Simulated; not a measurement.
**Ti6P2O: densities and their differences**

Aim: see in Ti6P2O how the density differs from that of free atoms, which states sit where, how the functional moves the density and how the density follows a moved atom. The geometry is as listed and is not relaxed.

Computed with an electronic-structure code (DFT PBEsol, scalar-relativistic, plane waves, PAW, unless a step's input says otherwise).

## 1. Starting point

The structure is monoclinic, space group C2/m (No. 12). The conventional cell has a = 9.840 Å, b = 3.283 Å, c = 7.696 Å, α = 90.00°, β = 91.22°, γ = 90.00°. Around Ti (site symmetry m) lie 1 O at 2.09 Å and 2 P at 2.53 Å. Ti (site symmetry m) has 2 O at 2.15 Å and 3 P at 2.51 to 2.57 Å as nearest neighbours. Around Ti (site symmetry m) lie 3 P at 2.47 to 2.57 Å and 8 Ti at 2.84 to 3.05 Å. P (site symmetry m) is surrounded by 8 Ti at 2.47 to 2.57 Å. Around O (site symmetry 2/m) lie 6 Ti at 2.09 to 2.15 Å.

Coordinates:

```
Ti P O
1.0
     0.00000   -3.28258    0.00000
    -4.92013    1.64129    0.00000
     0.16387    0.00000   -7.69376
Ti P O
6 2 1
Direct
  0.55549 0.11098 0.24002
  0.44451 0.88902 0.75998
  0.86238 0.72476 0.45288
  0.13762 0.27524 0.54712
  0.86056 0.72112 0.05602
  0.13944 0.27888 0.94398
  0.25095 0.50191 0.24876
  0.74905 0.49809 0.75124
  0.50000 0.00000 0.50000
```

The structure comes from the Materials Project (structure only).

## 2. Ground state at the listed geometry

File input.yaml:

```yaml
crystal:
  lattice:
    - [0.0, -3.28257668, 0.0]
    - [-4.9201280418, 1.64128834, 0.0]
    - [0.1638702609, 0.0, -7.6937594868]
  atoms:
    - { symbol: Ti, position: [0.55548764, 0.11097528, 0.24002318] }
    - { symbol: Ti, position: [0.44451236, 0.88902472, 0.75997682] }
    - { symbol: Ti, position: [0.86238104, 0.72476208, 0.45287605] }
    - { symbol: Ti, position: [0.13761896, 0.27523792, 0.54712395] }
    - { symbol: Ti, position: [0.86055804, 0.72111608, 0.05601501] }
    - { symbol: Ti, position: [0.13944196, 0.27888392, 0.94398499] }
    - { symbol: P, position: [0.25095423, 0.50190846, 0.24875569] }
    - { symbol: P, position: [0.74904577, 0.49809154, 0.75124431] }
    - { symbol: O, position: [0.5, 0.0, 0.5] }
basis:
  ecutwfc: 500
  fft_grid_basis: typed
kpoints:
  mp_grid: { grid: [8, 8, 4] }
hamiltonian:
  xc: pbesol
scf:
  occupations: { method: gaussian, width: 0.05 }
output:
  forces: true
  stress: true
  eigenvalues: true
  bader: true
  write_density: true
  volumetric_format: npy
  elf: true
```

The run is started by

```
> dft run input.yaml --threads 2 --pin off --max-ram 4096MiB --backend cpu --events-out ev --progress --plain --runs-dir out
```

Log (excerpt; [...] marks lines left out):

```text
Warning: RAYON_NUM_THREADS=2 ignored (pool sized by the plan → 2); use --threads N
[...]
Pseudopotentials: kind: paw
Pseudopotential: Ti, paw, valence charge 12, recommended cutoff 420 eV (normal), Ti.paw
Pseudopotential: P, paw, valence charge 5, recommended cutoff 420 eV (normal), P.paw
Pseudopotential: O, paw, valence charge 6, recommended cutoff 420 eV (normal), O.paw
Functional definition: PBEsol
[...]
Crystal: 9 atoms, lattice volume = 124.260 Å³
Basis set: ecut = 500 eV, 3151 PW (Γ), exchange–correlation on 48×80×120 points (8 copies of the dense FFT grid, shifted against one another)
Bands: 53, of which v1, the nominal top of the filled ones, is band 44 counted from 1 (43 counted from 0)
Symmetry: 4 space group operations
Space group: C2/m (ITA 12), of the structure as read, at distance tolerance 5.0e-5 Å
k-points: 78 of 256
[...]
SCF iter   1: F=—  HF=-16894.535717 eV  |F-HF|=—  |Δ(HF+E_count)|=         —  Δρ=1.11e-2  dr2=1.57e-1  ethr=1.77e-3  ⟨swp⟩=7.3  Hψ=17354  notcnv=0  defer=3
[...]
SCF iter   8: F=-16894.499008 eV  HF=-16894.499008 eV  |F-HF|=7.22e-9  |Δ(HF+E_count)|=   2.11e-8  Δρ=2.86e-6  dr2=1.10e-8  ethr=1.14e-10  ⟨swp⟩=11.6  Hψ=16215  notcnv=0
[...]
SCF converged after 8 iterations
Free energy (F): -16894.499008 eV
[...]
E sigma→0 (E₀):  -16894.494828 eV
Entropy (-TS):   -0.008358 eV (-0.929 meV/atom)
Fermi energy:    14.516221 eV
[...]
--- Forces (eV/Å), atoms counted from 1 ---
  atom   1  Ti     0.01267023     0.00000000    -0.18944288
  atom   2  Ti    -0.01267023     0.00000000     0.18944288
  atom   3  Ti    -0.21897496     0.00000000    -0.02708678
  atom   4  Ti     0.21897496    -0.00000000     0.02708678
  atom   5  Ti     0.06766923    -0.00000000    -0.00192405
  atom   6  Ti    -0.06766923     0.00000000     0.00192405
  atom   7  P      0.01454577     0.00000000     0.06109730
  atom   8  P     -0.01454577    -0.00000000    -0.06109730
[...]
--- Stress (GPa, compression-positive) ---
       -4.588551       0.000000      -0.111938
        0.000000      -4.606766      -0.000000
       -0.111938      -0.000000      -4.377756
  P = ⅓ Tr σ = -4.5244 GPa (-45.244 kbar)
--- Band table (eV; the first three rows and the last of 78) ---
[...]
--- Bader charges: 9 sites ---
  site symbol  charge [e]  shift [e]
     0     Ti      0.8759     0.0006
     1     Ti      0.8759     0.0006
     2     Ti      1.0793     0.0004
     3     Ti      1.0793     0.0004
     4     Ti      0.6449     0.0004
     5     Ti      0.6449     0.0004
     6      P     -1.8856     0.0015
     7      P     -1.8856     0.0015
     8      O     -1.4293     0.0003
  estimated error of the sums over rays = 7.7e-4 e
```

It took 39 s on 2 threads of Intel Xeon 6975P-C (Granite Rapids), shared host; peak memory 0.8 GiB.

## 3. Density, ELF and deformation density

Axes a, b and c in the maps are those of this run's conventional cell (a, b, c = 9.840, 3.283, 7.696 Å).

Density in a lattice plane of the grid's cell (edges 9.84 and 7.70 Å, at 0.000 of the third edge), which holds Ti and P and O.

Ten even steps from '0' (0.06 e/Å³) to '9' (9.71 e/Å³):
```
004992000000000000000000
001430000000000000000000
000000000156200000000000
000000000289400000000000
000000000033100000000000
001320000000000000000000
004982000001310000000000
003761000004740000016730
000000000001310000028940
000000000000000000002310
000000000000133000000000
000000000000498200000000
000000000000265100000000
000000000000000000003410
000000000000000000029940
002651000000000000015620
```
Columns run along the first of these edges and rows up along the second, over one cell in 24 and 16 even steps from the bottom left corner. Atoms in the plane (fractional): Ti at (0.44, 0.76), Ti at (0.56, 0.24), Ti at (0.14, 0.55), Ti at (0.86, 0.45), Ti at (0.14, 0.94), Ti at (0.86, 0.06), P at (0.75, 0.75), P at (0.25, 0.25), O at (0.50, 0.50).

ELF in the same plane.

Values, 10 rows by 12 columns:
```
0.45 0.58 0.55 0.12 0.46 0.10 0.14 0.38 0.53 0.69 0.21 0.33
0.61 0.21 0.14 0.23 0.08 0.51 0.62 0.24 0.77 0.14 0.78 0.42
0.60 0.31 0.18 0.24 0.08 0.59 0.51 0.18 0.75 0.17 0.77 0.39
0.25 0.54 0.61 0.12 0.32 0.17 0.70 0.27 0.49 0.70 0.18 0.20
0.09 0.59 0.57 0.21 0.31 0.68 0.17 0.68 0.31 0.21 0.57 0.59
0.25 0.20 0.18 0.70 0.49 0.27 0.70 0.17 0.32 0.12 0.61 0.54
0.60 0.39 0.77 0.17 0.75 0.18 0.51 0.59 0.08 0.24 0.18 0.31
0.61 0.42 0.78 0.14 0.77 0.24 0.62 0.51 0.08 0.23 0.14 0.21
0.45 0.33 0.21 0.69 0.53 0.38 0.14 0.10 0.46 0.12 0.55 0.58
0.28 0.52 0.62 0.18 0.53 0.52 0.72 0.52 0.53 0.18 0.62 0.52
```
Columns run along the first of these edges and rows up along the second, over one cell in 12 and 10 even steps from the bottom left corner. Atoms in the plane (fractional): Ti at (0.44, 0.76), Ti at (0.56, 0.24), Ti at (0.14, 0.55), Ti at (0.86, 0.45), Ti at (0.14, 0.94), Ti at (0.86, 0.06), P at (0.75, 0.75), P at (0.25, 0.25), O at (0.50, 0.50).

Both are smooth fields of the valence electrons: close to the nuclei they are not physical.

Outside the cores ELF peaks at 0.83 in the shell around O, 0.6 Å from O; 0.82 in the shell around P, 0.9 Å from P; 0.72 between the atoms, 1.9 Å from Ti.

The reference for the deformation density is the superposition of neutral spherical atoms (taken from a run stopped after its first cycle, not shown).

Deformation density: the crystal less neutral atoms. These are valence pseudo-densities (PAW): inside the atomic spheres they are not the true ones.

Deformation density in a lattice plane of the grid's cell (edges 3.28 and 5.19 Å, at 0.240 of the third edge), which holds Ti and P.

Ten even steps from ' ' (-198.09 × 10⁻³ e/Å³) to '@' (40.10 × 10⁻³ e/Å³):
```
@@@@@@@@%%##**==--++##%%@@@@@@@@
@@@@@@@@%%##**++****%%%%@@@@@@@@
@@@@@@%%%%########%%%%@@@@@@@@@@
@@@@@@@@%%%%%%%%%%%%@@@@@@@@@@@@
@@@@@@@@@@%%%%%%@@@@@@@@@@@@@@@@
@@@@@@@@%%%%%%%%@@@@@@@@@@@@@@@@
@@@@@@%%##****##@@@@@@@@@@%%@@@@
@@@@%%**++++++##%%@@@@@@%%%%%%@@
%%##**++++++++**%%%%@@%%%%%%%%@@
##**++++++++++**##%%%%%%%%%%%%%%
##**++++++++**##%%%%%%%%##%%%%%%
%%****++++**##%%%%%%######%%%%%%
@@%%######%%@@@@%%##****##%%@@@@
@@@@%%%%@@@@@@@@%%**==++**%%@@@@
@@@@@@@@@@@@%%%%##--..--##%%%%@@
%%%%%%%%%%####%%##--::**%%####%%
%%%%%%%%##**++**++..--**++++####
%%%%%%%%**==--==..  ::==--++##%%
@@@@%%%%##******--==******##%%@@
@@@@@@@@%%%%##++--++##%%%%@@@@@@
```
Columns run along the first of these edges and rows up along the second, over one cell in 16 and 20 even steps from the bottom left corner. Atoms in the plane (fractional): Ti at (0.56, 0.11), P at (0.25, 0.50).

> Where does charge go when the atoms form this crystal?

- O–Ti (2.09 Å): Δρ is +0.01 e/Å³ at the midpoint, so little bond charge builds up halfway.
- P–Ti (2.47 Å): Δρ is +0.03 e/Å³ at the midpoint: little charge gathers at the midpoint.
- Ti–Ti (2.79 Å): Δρ is −0.05 e/Å³ at the midpoint.
- Outside the cores the largest gain is 0.13 e/Å³, at the edge of the O core regions, and the largest loss 0.07 e/Å³, at the edge of the Ti core regions.
- The rearranged charge, half the integral of |Δρ|, is about 0.17 e an atom.
- Bader charges: Ti +0.65 to +1.08, P −1.89 and O −1.43 e.

> Metal or insulator at this level?

It is metallic at this level of theory.

## 4. Energy-resolved densities and projections

The windows are set from the levels of the base run, in eV from its Fermi level.

input.yaml, as its differences from that of step 2:

```diff
@@ -24,9 +24,28 @@
   occupations: { method: gaussian, width: 0.05 }
+  n_extra_bands: 9
 output:
   forces: true
-  stress: true
+  stress: false
   eigenvalues: true
-  bader: true
-  write_density: true
+  bader: false
+  write_density: false
   volumetric_format: npy
-  elf: true
+  band_densities:
+    - { e_range: [-0.25, 0.25] }
+    - { e_range: [-1.2, 0.0] }
+    - { e_range: [0.0, 1.2] }
+    - { e_range: [-5.9, -3.92] }
+    - { e_range: [-3.92, -1.96] }
+    - { e_range: [-7.68, -6.62] }
+    - { e_range: [-11.95, -10.48] }
+  dos:
+    e_range: [-30, 8]
+    de: 0.02
+    method: { smearing: { sigma: 0.03, scheme: gaussian } }
+    projected: { site_lists: { O: [O], P: [P], Ti: [Ti] } }
+checkpoint:
+  read: start.run
+  write: ck
+  compress: false
+  write_wavefunctions: false
+  write_every: 100000
```

The run is started by

```
> dft run input.yaml --threads 2 --pin off --max-ram 4096MiB --backend cpu --events-out ev --progress --plain --runs-dir out
```

Log (excerpt; [...] marks lines left out):

```text
Warning: RAYON_NUM_THREADS=2 ignored (pool sized by the plan → 2); use --threads N
scf.n_extra_bands = 9 over 44 filled bands (N_el = 88.0): the run solves 53 bands
[...]
[... 5 set-up lines as earlier in the session ...]
[...]
Crystal: 9 atoms, lattice volume = 124.260 Å³
Basis set: ecut = 500 eV, 3151 PW (Γ), exchange–correlation on 48×80×120 points (8 copies of the dense FFT grid, shifted against one another)
Bands: 53, of which v1, the nominal top of the filled ones, is band 44 counted from 1 (43 counted from 0)
[... 2 set-up lines as earlier in the session ...]
[...]
  atom   4  Ti     0.21894886    -0.00000000     0.02706236
  atom   5  Ti     0.06768450    -0.00000000    -0.00192987
  atom   6  Ti    -0.06768450     0.00000000     0.00192987
  atom   7  P      0.01452516     0.00000000     0.06110144
  atom   8  P     -0.01452516    -0.00000000    -0.06110144
[...]
--- Band table (eV; the first three rows and the last of 78) ---
[...]
--- Band densities, each state counted as filled ---
  window                                       electrons  max residual (eV)  cut levels
  e_range: [-0.25, 0.25]                        2.968750             1.5e-4           0
  e_range: [-1.2, 0]                            9.546875             2.7e-6           0
  e_range: [0, 1.2]                             8.312500             1.3e-4           0
  e_range: [-5.9, -3.92]                        7.437500             2.3e-6           0
  e_range: [-3.92, -1.96]                       4.671875             2.1e-6           0
  e_range: [-7.68, -6.62]                       6.000000             2.3e-6           0
  e_range: [-11.95, -10.48]                     4.000000             2.3e-6           0
```

It took 16 s on 2 threads of Intel Xeon 6975P-C (Granite Rapids), shared host; peak memory 0.87 GiB.

```tsv
window (eV from the Fermi level)	what it holds	electrons a cell	main Löwdin character
−11.9 to −10.5 eV	a separate group of bands	4.00	P 3s (65 %), Ti 4s (20 %) and Ti 3d (10 %)
−7.7 to −6.6 eV	a separate group of bands	6.00	O 2p (70 %) and Ti 3d (15 %)
−5.9 to −3.9 eV	the lower third of the occupied valence band	7.44	P 3p (55 %), Ti 3d (25 %) and Ti 4s (10 %)
−3.9 to −2.0 eV	the middle third of the occupied valence band	4.67	P 3p (55 %) and Ti 3d (35 %)
−1.2 to 0.0 eV	the filled states just under the Fermi level	9.55	Ti 3d (90 %)
−0.25 to +0.25 eV	the states at the Fermi level	2.97	Ti 3d (95 %)
0.0 to +1.2 eV	the empty states just over the Fermi level	8.31	Ti 3d (95 %)
```

Density of the states at the Fermi level, scaled to one electron a cell, in a lattice plane of the grid's cell (edges 3.28 and 5.19 Å, at 0.240 of the third edge), which holds Ti and P.

Ten even steps from ' ' (0.16 × 10⁻³ per Å³) to '@' (93.41 × 10⁻³ per Å³):
```
          ..............        
                                
                                
                                
                                
                                
                                
                                
                                
                                
                                
                                
                                
                                
              ......::......    
            ..::==++++==::..    
            ..==##%%%%++::      
            ::++@@@@##==..      
          ..--++****++::        
          ..::::::::::..        
```
Columns run along the first of these edges and rows up along the second, over one cell in 16 and 20 even steps from the bottom left corner. Atoms in the plane (fractional): Ti at (0.56, 0.11), P at (0.25, 0.50).

Projected on a minimal set of atomic orbitals (Löwdin), they are Ti 3d (95 %). In space (atomic cells sized by Bader volumes) the density divides as Ti about 85 %, P about 10 % and O little. 

## 5. The same cell with r2SCAN

input.yaml, as its differences from that of step 2:

```diff
@@ -21,3 +21,3 @@
 hamiltonian:
-  xc: pbesol
+  xc: r2scan
 scf:
@@ -31,2 +31 @@
   volumetric_format: npy
-  elf: true
```

The run is started by

```
> dft run input.yaml --threads 2 --pin off --max-ram 4096MiB --backend cpu --events-out ev --progress --plain --runs-dir out
```

Log (excerpt; [...] marks lines left out):

```text
Warning: RAYON_NUM_THREADS=2 ignored (pool sized by the plan → 2); use --threads N
[...]
[... 1 set-up line as earlier in the session ...]
Pseudopotential: Ti, paw, valence charge 12, recommended cutoff 500 eV (meta_gga), Ti.paw
Pseudopotential: P, paw, valence charge 5, recommended cutoff 500 eV (meta_gga), P.paw
Pseudopotential: O, paw, valence charge 6, recommended cutoff 500 eV (meta_gga), O.paw
Functional definition: r2SCAN
[...]
Crystal: 9 atoms, lattice volume = 124.260 Å³
Basis set: ecut = 500 eV, 3151 PW (Γ), exchange–correlation on 96×160×240 points (64 copies of the dense FFT grid, shifted against one another)
Bands: 53, of which v1, the nominal top of the filled ones, is band 44 counted from 1 (43 counted from 0)
[... 2 set-up lines as earlier in the session ...]
k-points: 78 of 256
[...]
  atom   3  Ti    -0.08341807     0.00000000    -0.02820686
  atom   4  Ti     0.08341807    -0.00000000     0.02820686
  atom   5  Ti     0.03643281    -0.00000000    -0.01571947
  atom   6  Ti    -0.03643281     0.00000000     0.01571947
  atom   7  P      0.02698286     0.00000000     0.00182235
  atom   8  P     -0.02698286    -0.00000000    -0.00182235
[...]
--- Stress (GPa, compression-positive) ---
       -0.308287       0.000000       0.143016
        0.000000      -0.340292      -0.000000
        0.143017      -0.000000      -0.608171
  P = ⅓ Tr σ = -0.4189 GPa (-4.189 kbar)
--- Band table (eV; the first three rows and the last of 78) ---
[...]
--- Bader charges: 9 sites ---
  site symbol  charge [e]  shift [e]
     0     Ti      0.9656     0.0003
     1     Ti      0.9655     0.0003
     2     Ti      1.1603     0.0001
     3     Ti      1.1602     0.0001
     4     Ti      0.7107     0.0001
     5     Ti      0.7107     0.0001
     6      P     -2.0986     0.0003
     7      P     -2.0986     0.0003
     8      O     -1.4757     0.0004
  estimated error of the sums over rays = 7.9e-4 e
```

It took 53 s on 2 threads of Intel Xeon 6975P-C (Granite Rapids), shared host; peak memory 0.99 GiB.

Density with r2SCAN less that of the base run, valid outside the PAW spheres.

The difference in a lattice plane of the grid's cell (edges 3.28 and 5.19 Å, at 0.240 of the third edge), which holds Ti and P.

Ten even steps from '0' (-32.03 × 10⁻³ e/Å³) to '9' (12.73 × 10⁻³ e/Å³):
```
9887665445667889
8887654445678889
8887765566778888
8887777777788888
7888888888887777
7899999999887777
8999878999877777
9986545699877778
9754554589877778
8646764688877788
8545545798766789
8654467987666789
9877788875445678
8888887654334567
7787765565356556
6776556994389655
7776446730157445
7776445200145456
8876579512686567
8887789757987788
```
Columns run along the first of these edges and rows up along the second, over one cell in 16 and 20 even steps from the bottom left corner. Atoms in the plane (fractional): Ti at (0.56, 0.11), P at (0.25, 0.50).

> How does the change of level move the electrons?

r2SCAN has more density at the edge of the O core regions (up to 0.04 e/Å³) and less at the edge of the Ti core regions (by 0.02 e/Å³).
Bader charges are Ti +0.65 to +1.08, P −1.89 and O −1.43 e with PBEsol and Ti +0.71 to +1.16, P −2.10 and O −1.48 e with r2SCAN.

## 6. Moving Ti1 by 0.15 Å

The shift is (0.099, -0.001, -0.113) Å; all periodic copies of the atom move with it.

input.yaml, as its differences from that of step 2:

```diff
@@ -6,3 +6,3 @@
   atoms:
-    - { symbol: Ti, position: [0.55548764, 0.11097528, 0.24002318] }
+    - { symbol: Ti, position: [0.5461072187, 0.0914145441, 0.2547091793] }
     - { symbol: Ti, position: [0.44451236, 0.88902472, 0.75997682] }
@@ -31,2 +31 @@
   volumetric_format: npy
-  elf: true
```

The run is started by

```
> dft run input.yaml --threads 2 --pin off --max-ram 4096MiB --backend cpu --events-out ev --progress --plain --runs-dir out
```

Log (excerpt; [...] marks lines left out):

```text
Warning: RAYON_NUM_THREADS=2 ignored (pool sized by the plan → 2); use --threads N
[...]
[... 5 set-up lines as earlier in the session ...]
[...]
Crystal: 9 atoms, lattice volume = 124.260 Å³
Basis set: ecut = 500 eV, 3151 PW (Γ), exchange–correlation on 48×80×120 points (8 copies of the dense FFT grid, shifted against one another)
Bands: 53, of which v1, the nominal top of the filled ones, is band 44 counted from 1 (43 counted from 0)
Symmetry: 1 space group operations
Space group: P1 (ITA 1), of the structure as read, at distance tolerance 5.0e-5 Å
k-points: 132 of 256 (time reversal used)
[...]
  atom   3  Ti     0.19120704    -0.00193984    -0.22962692
  atom   4  Ti     0.09744644    -0.00119422    -0.18132630
  atom   5  Ti     0.15057043    -0.00230853    -0.13744210
  atom   6  Ti     0.01652095    -0.00051278    -0.17261409
  atom   7  P      0.28092137    -0.00321528    -0.05904666
  atom   8  P      0.04228152    -0.00015618    -0.09622690
[...]
--- Stress (GPa, compression-positive) ---
       -4.943735       0.002723      -0.809763
        0.002723      -4.307108       0.003453
       -0.809763       0.003453      -1.561408
  P = ⅓ Tr σ = -3.6041 GPa (-36.041 kbar)
--- Band table (eV; the first three rows and the last of 132) ---
[...]
--- Bader charges: 9 sites ---
  site symbol  charge [e]  shift [e]
     0     Ti      0.9277     0.0018
     1     Ti      0.8573     0.0006
     2     Ti      1.0368     0.0004
     3     Ti      1.0581     0.0004
     4     Ti      0.6275     0.0004
     5     Ti      0.6799     0.0004
     6      P     -1.8663     0.0021
     7      P     -1.8906     0.0015
     8      O     -1.4304     0.0003
  estimated error of the sums over rays = 8.0e-4 e
```

It took 56 s on 2 threads of Intel Xeon 6975P-C (Granite Rapids), shared host; peak memory 1 GiB.

Change of the density less the rigid motion of the neutral atom's own density.

About 0.17 e is rearranged in the cell. 

The force on it changes by 2.03 eV/Å along the move, against it: a stiffness of about 14 eV/Å² for this sublattice shift.

## 7. Results

```
                          quantity                                          value
                   gap on the mesh                                   none (metal)
                          pressure                                       -4.5 GPa
                     Bader charges          Ti +0.65 to +1.08, P -1.89, O -1.43 e
     the states at the Fermi level                                   Ti 3d (95 %)
                       with r2SCAN  gap none (metal), -0.4 GPa, 53 s against 39 s
stiffness against the shift of Ti1                                     13.6 eV/Å²
```

r2SCAN has more density at the edge of the O core regions (up to 0.04 e/Å³) and less at the edge of the Ti core regions (by 0.02 e/Å³). The final runs have no spin polarisation, so no magnetic state was tried and one may lie lower.
